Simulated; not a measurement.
# Sr3Ti2O7: a relaxation

The task: find the equilibrium cell of Sr3Ti2O7.

Method: DFT r2SCAN+U, scalar-relativistic, plane waves, PAW.

### 1 Starting point

Symmetry: I4/mmm, No. 139, tetragonal system. The conventional cell has a = 3.899 Å, b = 3.899 Å, c = 20.400 Å, α = 90.00°, β = 90.00°, γ = 90.00°. Sr (site symmetry 4/mmm) is surrounded by 12 O at 2.75 to 2.76 Å. Around Sr (site symmetry 4mm) lie 9 O at 2.55 to 2.76 Å. Ti (site symmetry 4mm) has 6 O at 1.94 to 1.95 Å in its first shell of neighbours. O (site symmetry 4/mmm) is surrounded by 2 Ti at 1.94 Å and 4 Sr at 2.76 Å. O (site symmetry 4mm) is surrounded by 1 Ti at 1.94 Å and 5 Sr at 2.55 to 2.76 Å. O (site symmetry 2mm) has 2 Ti at 1.95 Å and 4 Sr at 2.68 to 2.75 Å in its first shell of neighbours.

Structure file:

```cif
data_structure
_symmetry_space_group_name_H-M 'I4/mmm'
_symmetry_Int_Tables_number 139
_cell_length_a 3.8990
_cell_length_b 3.8990
_cell_length_c 20.4000
_cell_angle_alpha 90.000
_cell_angle_beta 90.000
_cell_angle_gamma 90.000
_cell_volume 310.12
loop_
_atom_site_label
_atom_site_type_symbol
_atom_site_symmetry_multiplicity
_atom_site_Wyckoff_symbol
_atom_site_fract_x
_atom_site_fract_y
_atom_site_fract_z
_atom_site_occupancy
Sr1 Sr 2 b 0.50000 0.50000 0.00000 1
Sr2 Sr 4 e 0.00000 0.00000 0.31500 1
Ti1 Ti 4 e 0.00000 0.00000 0.09500 1
O1 O 2 a 0.00000 0.00000 0.00000 1
O2 O 4 e 0.00000 0.00000 0.19000 1
O3 O 8 g 0.00000 0.50000 0.09500 1
```

Source of the structure: the Crystallography Open Database.

### 2 Probe: one point at the start

Contents of input.yaml:

```yaml
crystal:
  lattice:
    - [-1.9495, 1.9495, 10.2]
    - [1.9495, -1.9495, 10.2]
    - [1.9495, 1.9495, -10.2]
  atoms:
    - { symbol: Sr, position: [0.5, 0.5, 0.0] }
    - { symbol: Sr, position: [0.315, 0.315, 0.0] }
    - { symbol: Sr, position: [0.685, 0.685, 0.0] }
    - { symbol: Ti, position: [0.095, 0.095, 0.0], spin: 1.0 }
    - { symbol: Ti, position: [0.905, 0.905, 0.0], spin: 1.0 }
    - { symbol: O, position: [0.0, 0.0, 0.0] }
    - { symbol: O, position: [0.19, 0.19, 0.0] }
    - { symbol: O, position: [0.81, 0.81, 0.0] }
    - { symbol: O, position: [0.595, 0.095, 0.5] }
    - { symbol: O, position: [0.095, 0.595, 0.5] }
    - { symbol: O, position: [0.405, 0.905, 0.5] }
    - { symbol: O, position: [0.905, 0.405, 0.5] }
basis:
  ecutwfc: 500
kpoints:
  mp_grid: { grid: [6, 6, 6] }
hamiltonian:
  xc: r2scan
  hubbard: { sites: [{ species: Ti, l: d, u_eff: 4.0 }] }
scf:
  occupations: { method: gaussian, width: 0.1 }
  lower_state_search: "off"
output:
  forces: true
  stress: true
  eigenvalues: true
  populations: true
magnetization:
  spin_polarized: true
```

On the command line:

```bash
dft run input.yaml --threads 2 --pin off --max-ram 5120MiB --backend cpu --events-out ev --progress --plain --runs-dir out
```

Output, shortened:

```text
Warning: RAYON_NUM_THREADS=2 ignored (pool sized by the plan → 2); use --threads N
[...]
Sr: projections on atomic orbitals take those of the free atom [Ar 3d10] 4s2 4p6 5s2, of charge +0.00 (hamiltonian.pseudopotentials.projection_atoms); the dataset's partial waves leave at most 2.8e-6 of an orbital's norm unspanned inside its sphere
Ti: projections on atomic orbitals take those of the free atom [Ne] 3s2 3p6 3d2 4s2, of charge +0.00 (hamiltonian.pseudopotentials.projection_atoms); the dataset's partial waves leave at most 4.1e-7 of an orbital's norm unspanned inside its sphere
O: projections on atomic orbitals take those of the free atom [He] 2s2 2p4, of charge +0.00 (hamiltonian.pseudopotentials.projection_atoms); the dataset's partial waves leave at most 1.9e-8 of an orbital's norm unspanned inside its sphere
[...]
Pseudopotentials: kind: paw
Pseudopotential: Sr, paw, valence charge 10, recommended cutoff 500 eV (meta_gga), Sr.paw
Pseudopotential: Ti, paw, valence charge 12, recommended cutoff 500 eV (meta_gga), Ti.paw
Pseudopotential: O, paw, valence charge 6, recommended cutoff 500 eV (meta_gga), O.paw
Functional definition: r2SCAN
[...]
Crystal: 12 atoms, lattice volume = 155.062 Å³
Basis set: ecut = 500 eV, 3885 PW (Γ), FFT grids on a1+a3, a2+a3, a3, exchange–correlation on 120×120×320 points (64 copies of the dense FFT grid, shifted against one another)
Bands: 61, of which v1, the nominal top of the filled ones, is band 48 counted from 1 (47 counted from 0)
Symmetry: 16 space group operations
[...]
WARN: the starting moments were not kept: the SCF closed with an absolute magnetisation of 1.4e-5 μB, where they sum to 2 μB in size (2 sites). That is at most 0.1 of that sum. Measured as dr2_m measures the in/out step, that magnetisation stands 3.4e-11 eV from none, at or under the [...]
SCF converged after 19 iterations
Magnetization: 0.0000 μB (48.0000 up, 48.0000 down)
Absolute magnetization: 0.0000 μB (∫|ρ↑−ρ↓|, with the PAW one-centre terms)
Spin contamination: 0.0000 ħ² per cell (⟨S²⟩ above its minimum at these occupations)
[...]
Free energy (F): -19669.868216 eV
[...]
E sigma→0 (E₀):  -19669.868216 eV
Fermi energy:    10.679712 eV
[...]
--- Forces (eV/Å), atoms counted from 1 ---
  atom   1  Sr     0.00000000     0.00000000     0.00000000
  atom   2  Sr     0.00000000     0.00000000     0.22403691
  atom   3  Sr     0.00000000    -0.00000000    -0.22403691
  atom   4  Ti    -0.00000000    -0.00000000     0.55775431
  atom   5  Ti     0.00000000    -0.00000000    -0.55775431
  atom   6  O     -0.00000000     0.00000000    -0.00000000
  atom   7  O      0.00000000    -0.00000000     1.01629046
  atom   8  O      0.00000000     0.00000000    -1.01629046
[...]
--- Stress (GPa, compression-positive) ---
        1.654095       0.000000      -0.000000
        0.000000       1.654095      -0.000000
       -0.000000      -0.000000       3.677234
  P = ⅓ Tr σ = 2.3285 GPa (23.285 kbar)
--- Band table (eV; the first three rows and the last of 60) ---
[...]
Occupation matrices written to <dir>
--- Löwdin populations: 12 sites ---
  site symbol       q [e]    m [muB]
     0     Sr      8.2573    -0.0000
     1     Sr      8.2859     0.0000
     2     Sr      8.2859     0.0000
     3     Ti     10.5596     0.0000
     4     Ti     10.5596     0.0000
     5      O      6.9624    -0.0000
     6      O      7.1325    -0.0000
     7      O      7.1325    -0.0000
     8      O      6.9749    -0.0000
     9      O      6.9749    -0.0000
    10      O      6.9749    -0.0000
    11      O      6.9749    -0.0000
  spilling = 0.009634 (of n_electrons = 96.000000)
```

Wall time 39 s (2 threads of Intel Xeon 6975P-C (Granite Rapids), shared host); peak memory 1.3 GiB.

Per atom:

```tsv
atom	Löwdin electrons
Sr1	8.26
Sr2	8.29
Sr3	8.29
Ti4	10.56
Ti5	10.56
O6	6.96
O7	7.13
O8	7.13
O9	6.97
O10	6.97
O11	6.97
O12	6.97
```

The Löwdin counts miss 0.93 of the 96 electrons, which the atomic orbitals do not span, so they are no charges.

From the probe: pressure 2.3 GPa, largest force 1.02 eV/Å, gap on this mesh 3.02 eV. 

### 3 Coarse relaxation

Edit input.yaml of step 2 so:

```diff
@@ -9,4 +9,4 @@
     - { symbol: Sr, position: [0.685, 0.685, 0.0] }
-    - { symbol: Ti, position: [0.095, 0.095, 0.0], spin: 1.0 }
-    - { symbol: Ti, position: [0.905, 0.905, 0.0], spin: 1.0 }
+    - { symbol: Ti, position: [0.095, 0.095, 0.0] }
+    - { symbol: Ti, position: [0.905, 0.905, 0.0] }
     - { symbol: O, position: [0.0, 0.0, 0.0] }
@@ -21,3 +21,3 @@
 kpoints:
-  mp_grid: { grid: [6, 6, 6] }
+  mp_grid: { grid: [8, 8, 8] }
 hamiltonian:
@@ -27,3 +27,2 @@
   occupations: { method: gaussian, width: 0.1 }
-  lower_state_search: "off"
 output:
@@ -32,4 +31,6 @@
   eigenvalues: true
-  populations: true
-magnetization:
-  spin_polarized: true
+relax:
+  adjacent_minimum: "off"
+  f_tol: 0.05
+  max_steps: 80
+  cell: { stress_tol: 0.5 }
```

On the command line:

```bash
dft run input.yaml --threads 2 --pin off --max-ram 5120MiB --backend cpu --events-out ev --progress --plain --runs-dir out
```

Output:

```text
Warning: RAYON_NUM_THREADS=2 ignored (pool sized by the plan → 2); use --threads N
basis.fft_grid_basis auto: the FFT boxes are laid along the combinations [[1, 0, 1], [0, 1, 1], [0, 0, 1]] of the cell's own vectors, 3.899, 3.899 and 10.566 Å long. The dense box has 30×30×80 points. Along the cell's own vectors, as sized, it would have 80×80×80, 7.11 times as many. Of the 16 symmetry operations that the crystal satisfies within crystal.symmetry.tolerance (time reversal apart; of a slab, those that keep its plane) the dense box along the cell's own vectors carries 16, and the one as laid loses 12 of those. basis.fft_grid_basis: typed keeps the cell's own vectors: state it where this run's energies or levels are differenced outside the engine with another run's, or held beside a run that keeps those vectors.
Sr: projections on atomic orbitals take those of the free atom [Ar 3d10] 4s2 4p6 5s2, of charge +0.00 (hamiltonian.pseudopotentials.projection_atoms); the dataset's partial waves leave at most 2.8e-6 of an orbital's norm unspanned inside its sphere
Ti: projections on atomic orbitals take those of the free atom [Ne] 3s2 3p6 3d2 4s2, of charge +0.00 (hamiltonian.pseudopotentials.projection_atoms); the dataset's partial waves leave at most 4.1e-7 of an orbital's norm unspanned inside its sphere
O: projections on atomic orbitals take those of the free atom [He] 2s2 2p4, of charge +0.00 (hamiltonian.pseudopotentials.projection_atoms); the dataset's partial waves leave at most 1.9e-8 of an orbital's norm unspanned inside its sphere
Engine: dft, x86_64-unknown-linux-gnu
[... 5 set-up lines as earlier in the session ...]
  parameter k0 = 0.174
  parameter k1 = 0.065
  parameter a1 = 4.9479
  exchange = r2scan_x(k0 = k0, k1 = k1, a1 = a1)
  correlation = r2scan_c
Crystal: 12 atoms, lattice volume = 155.062 Å³
Basis set: ecut = 500 eV, 3885 PW (Γ), FFT grids on a1+a3, a2+a3, a3, exchange–correlation on 120×120×320 points (64 copies of the dense FFT grid, shifted against one another)
Bands: 60, of which v1, the nominal top of the filled ones, is band 48 counted from 1 (47 counted from 0)
[... 1 set-up line as earlier in the session ...]
Space group: I4/mmm (ITA 139), of the structure as read, at distance tolerance 5.4e-5 Å
k-points: 59 of 512
Non-local potential: Sr, projectors of the file, l = 0: 3, l = 1: 2, l = 2: 2
Non-local potential: Ti, projectors of the file, l = 0: 3, l = 1: 2, l = 2: 3, l = 3: 1
Non-local potential: O, projectors of the file, l = 0: 2, l = 1: 2, l = 2: 1
PAW form: soft (Blöchl's): semilocal exchange-correlation on the pseudo side does not see the compensation charge
PAW frozen core: Sr, regenerated for the run's functional (the file was generated under x = pbe(κ = 0.804, μ = 0.2195149727645171), c = pbe(β = 0.06672455060314922))
PAW frozen core: Ti, regenerated for the run's functional (the file was generated under x = pbe(κ = 0.804, μ = 0.2195149727645171), c = pbe(β = 0.06672455060314922))
PAW frozen core: O, regenerated for the run's functional (the file was generated under x = pbe(κ = 0.804, μ = 0.2195149727645171), c = pbe(β = 0.06672455060314922))
PAW one-centre angular grid: Sr, 302 points (default); XC on 160 Gauss nodes
PAW one-centre angular grid: Ti, 590 points (default); XC on 160 Gauss nodes
PAW one-centre angular grid: O, 302 points (default); XC on 160 Gauss nodes
Initial density: superposition of atomic densities (chi_scale 0.1, normalization cell, long waves of neutral atoms under a Hubbard term (reshape's long-wave potential 0.89 eV rms, cloud 2.61 Å wide))
Initial wavefunctions: pseudopotential atomic-orbital guess
Functional: x = r2scan, c = r2scan; τ floored in thin density (d = 2e-4 eV/Å³)
SCF iter   1: F=—  HF=-19670.107261 eV  |F-HF|=—  |Δ(HF+E_count)|=         —  Δρ=6.58e-2  dr2=8.23e0  dr2_τ=9.47e-1  ethr=3.10e-3  ⟨swp⟩=9.8  Hψ=18335  notcnv=0
preconditioner: auto → Resta (q_TF=auto, 2.519 Å⁻¹)  ε∞=4.0  [insulator: Δε(μ)=4.251 eV  Ē_g=14.815 eV  σ=0.100 eV  W_gap=1.00  n_scr=44 (ndim 8)  ℏωp=25.7 eV  f_vac=0.000  D(μ)=0.00/eV (n_scr^D=0)  ε∞_Penn≈4.0]
SCF iter   2: F=—  HF=-19669.678181 eV  |F-HF|=—  |Δ(HF+E_count)|=   4.29e-1  Δρ=3.34e-2  dr2=1.28e0  dr2_τ=1.89e-1  ethr=3.10e-3  ⟨swp⟩=4.1  Hψ=7785  notcnv=0  defer=360
SCF iter   3: F=—  HF=-19669.812934 eV  |F-HF|=—  |Δ(HF+E_count)|=   1.35e-1  Δρ=1.35e-2  dr2=2.70e-1  dr2_τ=2.68e-2  ethr=1.33e-3  ⟨swp⟩=2.8  Hψ=5172  notcnv=0  defer=360
SCF iter   4: F=—  HF=-19669.864212 eV  |F-HF|=—  |Δ(HF+E_count)|=   5.13e-2  Δρ=5.63e-3  dr2=3.65e-2  dr2_τ=5.98e-3  ethr=2.81e-4  ⟨swp⟩=2.6  Hψ=6451  notcnv=0  defer=338
SCF iter   5: F=—  HF=-19669.868652 eV  |F-HF|=—  |Δ(HF+E_count)|=   4.44e-3  Δρ=1.60e-3  dr2=3.88e-3  dr2_τ=3.53e-4  ethr=3.80e-5  ⟨swp⟩=2.0  Hψ=4885  notcnv=0  defer=338
SCF iter   6: F=—  HF=-19669.869155 eV  |F-HF|=—  |Δ(HF+E_count)|=   5.03e-4  Δρ=7.85e-4  dr2=8.88e-4  dr2_τ=1.09e-4  ethr=4.04e-6  ⟨swp⟩=2.0  Hψ=5178  notcnv=0  defer=338
SCF iter   7: F=—  HF=-19669.869034 eV  |F-HF|=—  |Δ(HF+E_count)|=   1.21e-4  Δρ=2.21e-4  dr2=7.74e-5  dr2_τ=9.03e-6  ethr=9.25e-7  ⟨swp⟩=2.0  Hψ=5171  notcnv=0  defer=338
SCF iter   8: F=—  HF=-19669.868944 eV  |F-HF|=—  |Δ(HF+E_count)|=   9.01e-5  Δρ=6.33e-5  dr2=5.76e-6  dr2_τ=6.46e-7  ethr=8.06e-8  ⟨swp⟩=2.0  Hψ=5181  notcnv=0  defer=338
SCF iter   9: F=—  HF=-19669.868945 eV  |F-HF|=—  |Δ(HF+E_count)|=   1.52e-6  Δρ=3.49e-5  dr2=1.74e-6  dr2_τ=2.18e-7  ethr=6.00e-9  ⟨swp⟩=2.0  Hψ=5268  notcnv=0  defer=338
SCF iter  10: F=-19669.868945 eV  HF=-19669.868945 eV  |F-HF|=1.49e-8  |Δ(HF+E_count)|=   2.63e-7  Δρ=6.88e-6  dr2=5.47e-8  dr2_τ=9.65e-9  ethr=1.04e-10  ⟨swp⟩=16.6  Hψ=21587  notcnv=0
SCF 1 converged in 10 iterations: F = -19669.868945 eV  dr2 = 5.47e-8
relax step   1: F+E_penalty+E_count = -19669.86894507 eV  Δ(F+E_penalty+E_count) = +0.000e0 eV  max|allowed force component| = 1.016e0 eV/Å  Δτ_max = 0.0000 Å  P = +2.328 GPa  Ω = 155.062 Å³  (10 SCF iters, dr2 threshold 1.00e-7 eV, accepted)
[... 14 lines left out ...]
relax step   2: F+E_penalty+E_count = -19669.74273946 eV  Δ(F+E_penalty+E_count) = +1.262e-1 eV  max|allowed force component| = 1.428e0 eV/Å  Δτ_max = 0.1439 Å  P = +2.925 GPa  Ω = 153.071 Å³  energy of the carried Pulay correction = +8.220e-4 eV  (8 SCF iters, dr2 threshold 1.20e-6 eV, rejected (line search))
[... 15 lines left out ...]
relax step   3: F+E_penalty+E_count = -19669.96118308 eV  Δ(F+E_penalty+E_count) = -9.224e-2 eV  max|allowed force component| = 2.641e-1 eV/Å  Δτ_max = 0.0648 Å  P = +0.978 GPa  Ω = 155.351 Å³  energy of the carried Pulay correction = -1.182e-4 eV  (10 SCF iters, accepted)
[... 11 lines left out ...]
relax step   4: F+E_penalty+E_count = -19669.97333167 eV  Δ(F+E_penalty+E_count) = -1.215e-2 eV  max|allowed force component| = 5.046e-2 eV/Å  Δτ_max = 0.0182 Å  P = +0.088 GPa  Ω = 155.915 Å³  energy of the carried Pulay correction = -3.486e-4 eV  (7 SCF iters, dr2 threshold 1.20e-6 eV, accepted)
[... 11 lines left out ...]
relax step   5: F+E_penalty+E_count = -19669.97377753 eV  Δ(F+E_penalty+E_count) = -4.459e-4 eV  max|allowed force component| = 1.385e-2 eV/Å  Δτ_max = 0.0040 Å  P = -0.106 GPa  Ω = 156.074 Å³  energy of the carried Pulay correction = -4.137e-4 eV  (6 SCF iters, dr2 threshold 1.59e-7 eV, accepted)
[... 9 lines left out ...]
relax step   6: F+E_penalty+E_count = -19669.97417019 eV  Δ(F+E_penalty+E_count) = -3.927e-4 eV  max|allowed force component| = 1.387e-2 eV/Å  Δτ_max = 0.0000 Å  P = -0.108 GPa  Ω = 156.074 Å³  stress off target by 1.54e-1 GPa  SCF on the basis re-selected at this cell (its energy is not comparable with the rows above)  (4 SCF iters)
basis re-selected at this cell: Δ(F+E_penalty+E_count) = -3.927e-4 eV, ΔP = -0.002 GPa vs the last step (what re-selecting the basis moved, of the pressure what is left beyond the Pulay correction that the steps carried, after the strain that the cell walked since its last selection, with what the two solves' SCF thresholds leave and, on support functions, any second-order correction that the steps lacked; it is no measure of the basis error at this ecutwfc). This SCF's stress stands 1.54e-1 GPa from its target on what of the cell is left free (relax.cell.stress_tol is 5.00e-1 GPa) and its largest allowed force component is 1.39e-2 eV/Å (relax.f_tol is 5.00e-2 eV/Å): within both
SCF converged after 4 iterations
Free energy (F): -19669.974170 eV
Harris-Foulkes:  -19669.974170 eV  (|F-HF|=2.91e-9)
Internal energy: -19669.974170 eV  (E = F + TS)
E sigma→0 (E₀):  -19669.974170 eV
Fermi energy:    10.501458 eV
--- Per-component energies (eV) ---
  E_band       = -591.588818
  E_kinetic    = 2526.267197
  E_local      = -6421.776228  (includes V_loc(G=0)·N_el)
  E_nonlocal   = 934.784435
  E_hartree    = 2278.159618
  E_xc         = -1202.881350
  E_vxc        = -1555.846329  (∫ρ·V_xc dr)
  E_hubbard    = 6.547362  (on-site DFT+U / exact-exchange correction)
  E_vhub       = 4.560693  (the Hubbard potential's part of the band-sum identity)
  E_paw        = -11372.324015  (= ΣΔE_a)
  E_vpaw       = -730.600784  (= ΣTr[D̂ρ^β])
  E_aug_tail   = 0.007770  (compensation charges beyond the density's cutoff)
  E_vtau       = 94.692905  (kinetic-family band-sum trace: ∫τ·v_τ [+ j·A + Jᵃ·Aᵃ] dr)
  E_ewald      = -6417.590348
  E_core_change = -1.168610  (= ΣΔE_core)
  E_smearing   = -0.000000  (= −TS)
  E_closure    = 0.000000  (closes the sum)
  Σ components = -19669.974170   (vs F -19669.974170, Δ=0.00e0)
--- Forces (eV/Å), atoms counted from 1 ---
  atom   1  Sr    -0.00000000     0.00000000    -0.00000000
  atom   2  Sr     0.00000000     0.00000000     0.01270014
  atom   3  Sr     0.00000000     0.00000000    -0.01270014
  atom   4  Ti     0.00000000    -0.00000000    -0.00602825
  atom   5  Ti     0.00000000     0.00000000     0.00602825
  atom   6  O      0.00000000     0.00000000    -0.00000000
  atom   7  O      0.00000000    -0.00000000    -0.00771768
  atom   8  O      0.00000000    -0.00000000     0.00771768
  atom   9  O      0.00000000    -0.00000000     0.01387037
  atom  10  O      0.00000000     0.00000000     0.01387037
  atom  11  O      0.00000000     0.00000000    -0.01387037
  atom  12  O     -0.00000000    -0.00000000    -0.01387037
  max |Σ_I F_I| component: 1.04e-17 eV/Å
--- Stress (GPa, compression-positive) ---
       -0.153847       0.000000      -0.000000
        0.000000      -0.153847       0.000000
       -0.000000      -0.000000      -0.015664
  P = ⅓ Tr σ = -0.1078 GPa (-1.078 kbar)
--- Band table (eV; the first three rows and the last of 59) ---
  k-point 0: bands = ["-50.5781", "-50.5773", "-25.7311", "-25.7311", "-25.7301", "-25.7301", "-25.6952", "-25.6637", "-24.6464", "-24.5844", "-24.5413", "-9.5346", "-9.3813", "-8.3678", "-8.3532", "-8.1225", "-7.7475", "-7.6856", "-6.0257", "-6.0257", "-5.9983", "-5.9983", "-5.8917", "-5.8917", "-5.8899", "-5.5953", "-5.4675", "5.4891", "6.0833", "6.0833", "6.0834", "6.0834", "6.4307", "6.4922", "7.1573", "7.1712", "7.4864", "7.4864", "7.5096", "7.7151", "7.7151", "8.0182", "8.0182", "8.3771", "8.3771", "8.6995", "8.6995", "8.7213", "11.9510", "12.0149", "12.3569", "12.3569", "13.2508", "13.2508", "13.5303", "13.5393", "13.9807", "14.4155", "14.5811", "15.3271"]
[... 3 lines left out ...]
Occupation matrices written to <dir>
--- Relaxed structure (5 steps of the walk, 4 accepted, 1 SCFs on fresh bases) ---
  F+E_penalty+E_count = -19669.97417019 eV   max|allowed force component| = 1.387e-2 eV/Å   (the final SCF, on the basis selected at the relaxed cell)
  cell:  # Å, volume = 156.0742 Å³
    - [-1.9566746346274935, 1.9566746346274935, 10.191399785770917]
    - [1.9566746346274935, -1.9566746346274935, 10.191399785770917]
    - [1.9566746346274935, 1.9566746346274935, -10.191399785770917]
  atoms:
    - { symbol: Sr, position: [0.5, 0.5, 3.534265044617995e-36] }
    - { symbol: Sr, position: [0.3151165712316881, 0.3151165712316881, -1.6494683620228747e-35] }
    - { symbol: Sr, position: [0.684883428768312, 0.684883428768312, -1.5798813077751944e-35] }
    - { symbol: Ti, position: [0.09753714791839709, 0.09753714791839709, 2.2097953248366894e-36] }
    - { symbol: Ti, position: [0.9024628520816032, 0.9024628520816032, -1.3157008100660637e-36] }
    - { symbol: O, position: [-4.5021926063809934e-37, 6.174435574465362e-36, 5.724216313827263e-36] }
    - { symbol: O, position: [0.19381131522419084, 0.19381131522419084, 1.788123855069913e-36] }
    - { symbol: O, position: [0.8061886847758093, 0.8061886847758093, -8.94029340299286e-37] }
    - { symbol: O, position: [0.5962286543128804, 0.09622865431288037, 0.5] }
    - { symbol: O, position: [0.09622865431288037, 0.5962286543128804, 0.5] }
    - { symbol: O, position: [0.40377134568711975, 0.9037713456871197, 0.5] }
    - { symbol: O, position: [0.9037713456871197, 0.40377134568711975, 0.5] }
```

Run time: 1.7 min. Hardware: 2 threads of Intel Xeon 6975P-C (Granite Rapids), shared host; peak memory 1.6 GiB.

Step by step:

```csv
step,E - E(step 1) (eV/cell),largest force component (eV/Å),pressure (GPa),volume (Å³)
1,0.0000,1.0164,2.33,155.06
2,0.1262,1.4281,2.92,153.07
3,-0.0922,0.2641,0.98,155.35
4,-0.1044,0.0505,0.09,155.91
5,-0.1048,0.0139,-0.11,156.07
6,-0.1052,0.0139,-0.11,156.07
```

Step 1 is the start. Step 6 repeats the geometry before it on a plane-wave basis chosen anew for that cell, so its energy need not be comparable with the rows above. Step 2 was tried and not accepted.

Lengths and angles in the start's conventional setting:

|  | before | after | change |
| --- | --- | --- | --- |
| a (Å) | 3.899 | 3.913 | +0.4 % |
| b (Å) | 3.899 | 3.913 | +0.4 % |
| c (Å) | 20.400 | 20.383 | -0.1 % |
| volume (Å³/atom) | 12.92 | 13.01 | +0.7 % |
| shortest distance (Å) | 1.938 | 1.957 | +1.0 % |
| space group (0.01 Å) | I4/mmm | I4/mmm | same |

The run keeps the 16 symmetry operations of the start, so it could not have lowered the symmetry.

(Part 1 of 2 ends here.)
